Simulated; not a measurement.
# Tl: trial inputs, part 3 of 3

Aim: change settings of a sound input for Tl at random, sound and unsound, see how each run ends, and step back from each failure until it runs.

DFT PBE, scalar-relativistic, plane waves, PAW for the reference; the trials change it, as their inputs show. The steps go on from the part before.

These settings were drawn at random to show what each does; none of the numbers is a converged property of the crystal.

The input of step 2, to which the differences refer:

```yaml
crystal:
  lattice:
    - [-1.941, 1.941, 1.941]
    - [1.941, -1.941, 1.941]
    - [1.941, 1.941, -1.941]
  atoms:
    - { symbol: Tl, position: [0.0, 0.0, 0.0] }
basis:
  ecutwfc: 420
kpoints:
  mp_grid: { grid: [6, 6, 6] }
hamiltonian:
  xc: pbe
scf:
  occupations: { method: gaussian, width: 0.1 }
output:
  forces: true
  stress: true
  eigenvalues: true
```

**5. Trial 3**

This is Tl in the bcc structure; at room conditions it is hcp.

File input.yaml:

```yaml
crystal:
  lattice:
    - [-1.941, 1.941, 1.941]
    - [1.941, -1.941, 1.941]
    - [1.941, 1.941, -1.941]
  atoms:
    - { symbol: Tl, position: [0.0, 0.0, 0.0] }
basis:
  ecutwfc: "21 Ry"
kpoints:
  mp_grid: { grid: [2, 4, 3] }
  band_path: { path: [[0, 0, 0], [0.5, 0, 0], [0.5, 0.5, 0.5]], npoints: 4 }
hamiltonian:
  xc: pbe
scf:
  occupations: { method: cold, width: 0.07 }
  convergence: { dr2_threshold: "1e-7 eV" }
output:
  forces: true
  stress: true
  eigenvalues: true
```

The run is started by

```bash
$ dft run input.yaml --threads 1 --pin off --max-ram 1331MiB --backend cpu --events-out ev --progress --plain --runs-dir out
```

Output, shortened:

```text
Warning: basis.ecutwfc = 285.71955558287397 eV is below the records' recommended 420 eV, and the density's cutoff is lower with it unless basis.ecutrho_ratio is high enough to keep the records' density cutoff: compare with a run at a higher cutoff
Warning: crystal.symmetry: narrowed to the stabiliser of the k-point mesh — unitary ops 48 → 2; excluded 46 operations that carry a point of the 2×4×3 mesh (shift [0, 0, 0]) off the mesh (the run samples exactly the mesh kpoints.mp_grid names, as under crystal.symmetry.detect: false, and [...]
Warning: output.stress: scf.convergence.dr2_threshold = 1e-7 eV (the SCF's general default) is looser than the 1e-10 eV advised for a printed stress (1e-10 eV for each atom of the cell: 1). What an SCF threshold leaves in a stress goes as its square root, and in the free energy as the [...]
Warning: RAYON_NUM_THREADS=1 ignored (pool sized by the plan → 1); use --threads N
[...]
NSCF: frozen V_eff on 9 k-points
SCF converged after 6 iterations
Stability not checked: this state was not tested for a lower state beside it, because cold or Methfessel-Paxton smearing, or corrected tetrahedra, fill the levels in a way that the test cannot read (fill_not_monotonic; see scf.lower_state_search)
Free energy (F): -11444.040170 eV
[...]
E sigma→0 (E₀):  -11444.039521 eV
Entropy (-TS):   -0.001947 eV (-1.947 meV/atom)
Fermi energy:    9.932064 eV
[...]
--- Forces (eV/Å), atoms counted from 1 ---
  atom   1  Tl     0.00000000     0.00000000     0.00000000
[...]
--- Stress (GPa, compression-positive) ---
        0.197103       1.491125     -10.931042
        1.491125       5.899829      -3.589619
      -10.931042      -3.589618       4.807788
  P = ⅓ Tr σ = 3.6349 GPa (36.349 kbar)
--- Band table (eV; the first three rows and the last of 14) ---
  k-point 0: bands = ["-1.6201", "-1.5838", "-1.5439", "-1.1864", "-1.1471", "0.2268", "20.6818", "20.7279", "20.7658", "22.3713", "22.3916"]
[...]
```

Wall time 2.3 s (1 thread of an x86-64 CPU, shared host); peak memory 0.27 GiB.

The run converges in 6 SCF iterations on 14 irreducible k-points: energy 81.0 meV per atom above the reference, pressure 3.63 GPa, no gap on the mesh. It warns that the cutoff lies under the recommended one; that the mesh lowers the symmetry; that the typed SCF threshold is loose for the stress.

**6. Trial 4**

File input.yaml:

```yaml
crystal:
  lattice:
    - [-1.941, 1.941, 1.941]
    - [1.941, -1.941, 1.941]
    - [1.941, 1.941, -1.941]
  atoms:
    - { symbol: Tl, position: [0.1165270413, 0.0794121762, 0.0742091329] }
basis:
  ecutwfc: 420
  ecutrho_ratio: 2
kpoints:
  mp_grid: { grid: [2, 2, 2] }
  gamma: true
hamiltonian:
  xc: lda
scf:
  occupations: { method: gaussian, width: 0.1 }
  mixing: { algorithm: msr1, globalisation: backtrack }
  initial_density: { chi_scale: 0, normalization: atom }
  max_iter: 65
output:
  forces: true
  stress: true
  eigenvalues: true
```

The run is started by

```bash
$ dft run input.yaml --threads 1 --pin off --max-ram 1331MiB --backend cpu --events-out ev --progress --plain --runs-dir out
```

Output:

```text
Error: YAML parse error: error: line 13 column 3: unknown field `gamma`, expected one of mp_grid, list, band_path, initial_grid, further_shifts
  --> <input>:13:3
   |
11 | kpoints:
12 |   mp_grid: { grid: [2, 2, 2] }
13 |   gamma: true
   |   ^ unknown field `gamma`, expected one of mp_grid, list, band_path, initial_grid, further_shifts
14 | hamiltonian:
15 |   xc: lda
   |
```

Wall time 0.1 s (1 thread, shared host); peak memory 0.05 GiB.

The program refuses the input.

**7. Trial 4, without the unknown key**

input.yaml: that of step 6 with these lines changed.

```diff
@@ -12,3 +12,2 @@
   mp_grid: { grid: [2, 2, 2] }
-  gamma: true
 hamiltonian:
```

The run is started by

```bash
$ dft run input.yaml --threads 1 --pin off --max-ram 1331MiB --backend cpu --events-out ev --progress --plain --runs-dir out
```

Output:

```text
Error: inconsistent input (scf.mixing.globalisation, scf.mixing.algorithm): a globalisation arm cannot compose with algorithm: msr1 — msr1 already controls and certifies its own steps through its trust region, and a second step-length controller rescaling those steps invalidates its predictive record; use one or the other (dropping the algorithm lets auto select broyden under the globalisation)
```

It took 0.05 s on 1 thread, shared host; peak memory 0.05 GiB.

The program refuses the input.

**8. Trial 4, with the mixing set back**

input.yaml: that of step 7 with these lines changed.

```diff
@@ -16,4 +16,2 @@
   occupations: { method: gaussian, width: 0.1 }
-  mixing: { algorithm: msr1, globalisation: backtrack }
-  initial_density: { chi_scale: 0, normalization: atom }
   max_iter: 65
```

The run is started by

```bash
$ dft run input.yaml --threads 1 --pin off --max-ram 1331MiB --backend cpu --events-out ev --progress --plain --runs-dir out
```

Output, shortened:

```text
Warning: basis.ecutrho_ratio = 2 (ecutrho = 840 eV) is below the records' recommended 1680 eV
settings of this run that can trade accuracy for cost: basis.ecutrho_ratio < 4. Do not mix this run's numbers with those of runs without the same settings; the input reference describes each key
Warning: RAYON_NUM_THREADS=1 ignored (pool sized by the plan → 1); use --threads N
[...]
Pseudopotentials: kind: paw
Pseudopotential: Tl, paw, valence charge 13, recommended cutoff 420 eV (normal), Tl.paw
Functional definition: SPW92
[...]
--- Stress (GPa, compression-positive) ---
       -6.345705      -0.000000       0.000000
        0.000000      -6.345705      -0.000000
       -0.000000       0.000000      -6.345705
  P = ⅓ Tr σ = -6.3457 GPa (-63.457 kbar)
--- Band table (eV) ---
  k-point 0: bands = ["-1.9232", "-1.9232", "-1.9232", "-1.5088", "-1.5088", "-0.2659", "20.1653", "20.1653", "20.1653", "21.9904", "21.9904"]
[...]
settings of this run that can trade accuracy for cost: basis.ecutrho_ratio < 4. Do not mix this run's numbers with those of runs without the same settings; the input reference describes each key
```

It took 1.4 s on 1 thread of an x86-64 CPU, shared host; peak memory 0.26 GiB.

The run converges in 6 SCF iterations on 3 irreducible k-points: pressure -6.35 GPa, no gap on the mesh. It warns that the density cutoff lies under the recommended one.

**9. Summary of the trials**

This closing draws on all 3 parts.

| trial | keys drawn | first outcome | set back | last run, energy against the reference (per atom) | its CPU time |
| --- | --- | --- | --- | --- | --- |
| 1 | the band count, the k-points, the mixing, the occupations, the spin settings | converged | none | 39.19 eV | 11 s |
| 2 | the k-points, the occupations, the task, the functional | converged | none | n/a | 15 s |
| 3 | the wavefunction cutoff, the SCF limits, the k-points, the occupations, the task | converged | none | 81.0 meV | 1.3 s |
| 4 | the structure, the k-points, the mixing, the density cutoff, an unknown key, the functional | refused | an unknown key, the mixing | n/a | 0.78 s |

Of the 4 drawn inputs in this table 3 converged at once. Energies (at zero smearing) are compared only where functional, U, dispersion, potentials, charge, fields and number of atoms are the reference's. The inputs are trials, many of them unsound on purpose. Their numbers show the effect of the settings and aren't properties of the material.
